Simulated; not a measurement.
# LiGa: response to strain

LiGa is deformed so: equal xy, yz and zx engineering shear strains of -2 %. What stress and forces result, by LAPW, PAW and all-electron datasets made for the crystal?

Computed with an electronic-structure code (DFT PBEsol, scalar-relativistic, unless a step's input says otherwise).

## 1. The structure to begin with

Symmetry: Fd-3m, No. 227, cubic system. The conventional cell has a = 6.169 Å, b = 6.169 Å, c = 6.169 Å, α = 90.00°, β = 90.00°, γ = 90.00°. Li (site symmetry -43m) has 4 Ga at 2.67 Å and 4 Li at 2.67 Å in its first shell of neighbours. Around Ga (site symmetry -43m) lie 4 Li at 2.67 Å and 4 Ga at 2.67 Å.

As a file:

```xyz
4
Lattice="0.0000 3.0845 3.0845 3.0845 0.0000 3.0845 3.0845 3.0845 0.0000" Properties=species:S:1:pos:R:3 pbc="T T T"
Li    0.0000    0.0000    0.0000
Li    1.5422    1.5422    1.5422
Ga    3.0845    3.0845    3.0845
Ga    4.6267    4.6267    4.6267
```

Atoms are numbered in the order of the input: Li1, Li2, Ga3, Ga4.

## 2. After the deformation

Space group Fd-3m before, R-3m after.

## 3. LAPW, all electrons

File input.yaml:

```yaml
crystal:
  lattice:
    - [-0.06169, 3.053655, 3.053655]
    - [3.053655, -0.06169, 3.053655]
    - [3.053655, 3.053655, -0.06169]
  atoms:
    - { symbol: Li, position: [0.0, 0.0, 0.0] }
    - { symbol: Li, position: [0.25, 0.25, 0.25] }
    - { symbol: Ga, position: [0.5, 0.5, 0.5] }
    - { symbol: Ga, position: [0.75, 0.75, 0.75] }
kpoints:
  mp_grid: { grid: [12, 12, 12] }
  band_path:
    path:
      - [0.0, 0.0, 0.0]
      - [0.5, 0.5, 0.5]
      - [0.2551801333, 0.5, 0.7448198667]
      - [-0.2551801333, 0.2551801333, 0.5]
      - [0.0, 0.0, 0.5]
      - [0.0, 0.0, 0.0]
      - [-0.3775900666, 0.0, 0.3775900666]
      - [0.0, 0.3775900666, 0.6224099334]
      - [0.0, 0.5, 0.5]
    npoints: 5
scf:
  occupations: { method: fermi_dirac, width: 0.05 }
hamiltonian:
  xc: pbesol
  pseudopotentials: { kind: all_electron, lapw: { basis_error: 0.0005 } }
output:
  forces: true
  stress: true
  eigenvalues: true
```

Command:

```
dft run input.yaml --threads 1 --pin off --max-ram 4096MiB --backend cpu --events-out ev --progress --plain --runs-dir out
```

Standard output, shortened:

```text
LAPW: plane waves up to 8.805 Å⁻¹, error target 5.0e-4 eV per atom; small_component_spin mean_spin; Li in spheres of 1.309 Å, 3 of its electrons in bands, Dirac shells []; Ga in spheres of 1.309 Å, 21 of its electrons in bands, Dirac shells []
[...]
Pseudopotentials: kind: all_electron
Pseudopotential: Li, LAPW, valence charge 3, Koelling and Harmon's equation, gaussian nucleus
Pseudopotential: Ga, LAPW, valence charge 21, Koelling and Harmon's equation, gaussian nucleus
Functional definition: PBEsol
[...]
Crystal: 4 atoms, lattice volume = 58.675 Å³
Basis set: ecut = 295.34852565715414 eV, 687 PW (Γ), exchange–correlation at level 2
Bands: 29, of which v1, the nominal top of the filled ones, is band 24 counted from 1 (23 counted from 0)
Symmetry: 12 space group operations
Space group: R-3m (ITA 166), of the structure as read, at distance tolerance 3.9e-5 Å
k-points: 189 of 1728
[...]
SCF iter   1: F=—  HF=-106127.663410 eV  |F-HF|=—  |Δ(HF+E_count)|=         —  Δρ=1.37e-2  dr2=6.51e-2  ethr=1.35e-4  ⟨swp⟩=3.0  Hψ=37224  notcnv=0
[...]
the basis was enlarged: its passes take 136.0 KiB over the memory plan, 1 of 1 planned eigensolver slots
[...]
SCF iter   8: F=-106127.452367 eV  HF=-106127.452367 eV  |F-HF|=2.05e-8  |Δ(HF+E_count)|=   5.66e-7  Δρ=7.96e-6  dr2=5.29e-8  ethr=2.45e-9  ⟨swp⟩=2.0  Hψ=15392  notcnv=0
[...]
NSCF: frozen V_eff on 41 k-points
SCF converged after 8 iterations
Free energy (F): -106127.452367 eV
[...]
E sigma→0 (E₀):  -106127.450052 eV
Entropy (-TS):   -0.004630 eV (-1.158 meV/atom)
Fermi energy:    9.610281 eV
[...]
--- Forces (eV/Å), atoms counted from 1 ---
  atom   1  Li     0.00196012     0.00196012     0.00196012
  atom   2  Li    -0.00196012    -0.00196012    -0.00196012
  atom   3  Ga     0.01746366     0.01746366     0.01746366
  atom   4  Ga    -0.01746366    -0.01746366    -0.01746366
[...]
--- Stress (GPa, compression-positive) ---
       -0.211373       1.082153       1.082153
        1.082153      -0.211373       1.082153
        1.082153       1.082153      -0.211373
  P = ⅓ Tr σ = -0.2114 GPa (-2.114 kbar)
--- Band table (eV; the first three rows and the last of 189) ---
[...]
```

Wall time 2 min (1 thread of Arm Neoverse V1, shared host); peak memory 1 GiB.

Result: pressure -0.21 GPa; no gap; largest force 0.030 eV/Å.

## 4. Frozen-core PAW

File input.yaml:

```yaml
crystal:
  lattice:
    - [-0.06169, 3.053655, 3.053655]
    - [3.053655, -0.06169, 3.053655]
    - [3.053655, 3.053655, -0.06169]
  atoms:
    - { symbol: Li, position: [0.0, 0.0, 0.0] }
    - { symbol: Li, position: [0.25, 0.25, 0.25] }
    - { symbol: Ga, position: [0.5, 0.5, 0.5] }
    - { symbol: Ga, position: [0.75, 0.75, 0.75] }
kpoints:
  mp_grid: { grid: [12, 12, 12] }
scf:
  occupations: { method: fermi_dirac, width: 0.05 }
hamiltonian:
  xc: pbesol
  pseudopotentials: { kind: paw }
output:
  forces: true
  stress: true
  eigenvalues: true
  efg: { contact_densities: true }
```

Command:

```
dft run input.yaml --threads 1 --pin off --max-ram 4096MiB --backend cpu --events-out ev --progress --plain --runs-dir out
```

Standard output, shortened:

```text
[...]
Pseudopotentials: kind: paw
Pseudopotential: Li, paw, valence charge 3, recommended cutoff 420 eV (normal)
Pseudopotential: Ga, paw, valence charge 13, recommended cutoff 420 eV (normal)
[... 1 set-up line as earlier in the session ...]
[...]
Crystal: 4 atoms, lattice volume = 58.675 Å³
Basis set: ecut = 420 eV, 1163 PW (Γ), exchange–correlation on 60×60×60 points (8 copies of the dense FFT grid, shifted against one another)
Bands: 20, of which v1, the nominal top of the filled ones, is band 16 counted from 1 (15 counted from 0)
[... 2 set-up lines as earlier in the session ...]
k-points: 189 of 1728
[...]
SCF iter   1: F=—  HF=-7893.761444 eV  |F-HF|=—  |Δ(HF+E_count)|=         —  Δρ=3.29e-3  dr2=2.56e-3  ethr=1.77e-3  ⟨swp⟩=5.5  Hψ=16338  notcnv=0
[...]
  P = ⅓ Tr σ = -0.2171 GPa (-2.171 kbar)
--- PAW observables at the nuclei: V_zz in 10²¹ V/m², potentials from the cell's mean, atoms counted from 1 ---
  atom   1  Li V_zz =    +0.000995   η = 0.0000   by run symmetry: allowed
            electrostatic potential = -168.799430 V   contact ρ = 93.027650 e/Å³
  atom   2  Li V_zz =    +0.000995   η = 0.0000   by run symmetry: allowed
            electrostatic potential = -168.799430 V   contact ρ = 93.027650 e/Å³
  atom   3  Ga V_zz =    -1.508272   η = 0.0000   by run symmetry: allowed
            electrostatic potential = -4130.288890 V   contact ρ = 187054.617477 e/Å³
  atom   4  Ga V_zz =    -1.508272   η = 0.0000   by run symmetry: allowed
            electrostatic potential = -4130.288890 V   contact ρ = 187054.617477 e/Å³
--- Band table (eV; the first three rows and the last of 189) ---
  k-point 0: bands = ["-38.2962", "-38.2398", "-7.1939", "-7.1614", "-7.1614", "-7.1486", "-7.1486", "-6.9356", "-6.9356", "-6.9065", "-6.8756", "-6.8756", "-2.1544", "8.8031", "8.8031", "8.8842", "8.9819", "9.2876", "9.2876", "9.7592"]
[...]
```

Wall time 14 s (1 thread of Arm Neoverse V1, shared host); peak memory 0.47 GiB.

Read from it: pressure -0.22 GPa; no gap; largest force 0.030 eV/Å; Vzz Li1 0 (by symmetry or below 0.004), Ga3 -1.51 (η = 0.00) (10²¹ V/m²).

## 5. Datasets made for this crystal

input.yaml, as its differences from that of step 4:

```diff
@@ -16,3 +16,3 @@
   xc: pbesol
-  pseudopotentials: { kind: paw }
+  pseudopotentials: { kind: all_electron, datasets: crystal }
 output:
```

Command:

```
dft run input.yaml --threads 1 --pin off --max-ram 4096MiB --backend cpu --events-out ev --progress --plain --runs-dir out
```

Standard output, shortened:

```text
[...]
band count auto-derived: 19 (N_el = 28.0; filled up to band 14; 18 by the electrons, moments and atoms)
[...]
[... 1 set-up line as earlier in the session ...]
Pseudopotential: Li, paw, valence charge 3, recommended cutoff 260 eV (normal), Koelling and Harmon's equation, gaussian nucleus
Pseudopotential: Ga, paw, valence charge 13, recommended cutoff 260 eV (normal), Koelling and Harmon's equation, gaussian nucleus
[... 1 set-up line as earlier in the session ...]
[...]
Crystal: 4 atoms, lattice volume = 58.675 Å³
Basis set: ecut = 260 eV, 543 PW (Γ), exchange–correlation on 48×48×48 points (8 copies of the dense FFT grid, shifted against one another)
Bands: 19, of which v1, the nominal top of the filled ones, is band 14 counted from 1 (13 counted from 0)
[... 2 set-up lines as earlier in the session ...]
k-points: 189 of 1728
[...]
  It holds what live shells' own plane waves past their cutoff add
--- PAW observables at the nuclei: V_zz in 10²¹ V/m², potentials from the cell's mean, atoms counted from 1 ---
  atom   1  Li V_zz =    -0.004060   η = 0.0000   by run symmetry: allowed
            electrostatic potential = -168.581806 V   contact ρ = 93.033609 e/Å³
  atom   2  Li V_zz =    -0.004060   η = 0.0000   by run symmetry: allowed
            electrostatic potential = -168.581806 V   contact ρ = 93.033609 e/Å³
  atom   3  Ga V_zz =    -1.515778   η = 0.0000   by run symmetry: allowed
            electrostatic potential = -4128.689716 V   contact ρ = 187122.626143 e/Å³
  atom   4  Ga V_zz =    -1.515778   η = 0.0000   by run symmetry: allowed
            electrostatic potential = -4128.689716 V   contact ρ = 187122.626143 e/Å³
--- Band table (eV; the first three rows and the last of 189) ---
  k-point 0: bands = ["-5.9349", "-5.9020", "-5.9020", "-5.8896", "-5.8896", "-5.6759", "-5.6759", "-5.6472", "-5.6161", "-5.6161", "-0.9075", "10.0495", "10.0495", "10.1330", "10.2281", "10.5345", "10.5345"]
[...]
```

Wall time 41 s (1 thread of Arm Neoverse V1, shared host); peak memory 0.81 GiB.

In short: pressure -0.21 GPa; no gap; largest force 0.030 eV/Å; Vzz Li1 0.00 (η = 0.00), Ga3 -1.52 (η = 0.00) (10²¹ V/m²).

## 6. Stress and forces compared

Stress (GPa, compression positive):

```csv
method,xx,yy,zz,yz,xz,xy
LAPW,-0.21,-0.21,-0.21,1.08,1.08,1.08
PAW,-0.22,-0.22,-0.22,1.08,1.08,1.08
crystal datasets,-0.21,-0.21,-0.21,1.08,1.08,1.08
```

Forces (eV/Å):

```csv
atom,LAPW x,LAPW y,LAPW z,PAW x,PAW y,PAW z,crystal datasets x,crystal datasets y,crystal datasets z
Li1,0.002,0.002,0.002,0.002,0.002,0.002,0.002,0.002,0.002
Li2,-0.002,-0.002,-0.002,-0.002,-0.002,-0.002,-0.002,-0.002,-0.002
Ga3,0.017,0.017,0.017,0.017,0.017,0.017,0.017,0.017,0.017
Ga4,-0.017,-0.017,-0.017,-0.017,-0.017,-0.017,-0.017,-0.017,-0.017
```

| method | pressure (GPa) | largest force (eV/Å) | Vzz Li1 (10²¹ V/m²) | Vzz Ga3 (10²¹ V/m²) | SCF cycles, by the record's count |
| --- | --- | --- | --- | --- | --- |
| LAPW | -0.21 | 0.030 | – | – | 8 |
| PAW | -0.22 | 0.030 | 0.00 | -1.51 | 7 |
| crystal datasets | -0.21 | 0.030 | 0.00 | -1.52 | 8 |

## 7. Results

| quantity | value |
| --- | --- |
| pressure | LAPW -0.21, PAW -0.22, crystal datasets -0.21 GPa |
| largest shear or deviatoric stress (LAPW) | 1.08 GPa |

In words: The largest part of the stress beyond the pressure is 1.08 GPa in size; the atoms are carried along and not relaxed. No run of the undeformed cell stands beside it, so pressure and stress hold what the given cell had before the change, as far as its symmetry allows. PAW: stress within 0.01 GPa of LAPW, forces within 1 meV/Å. Crystal datasets: stress within 0.01 GPa of LAPW, forces within 1 meV/Å.
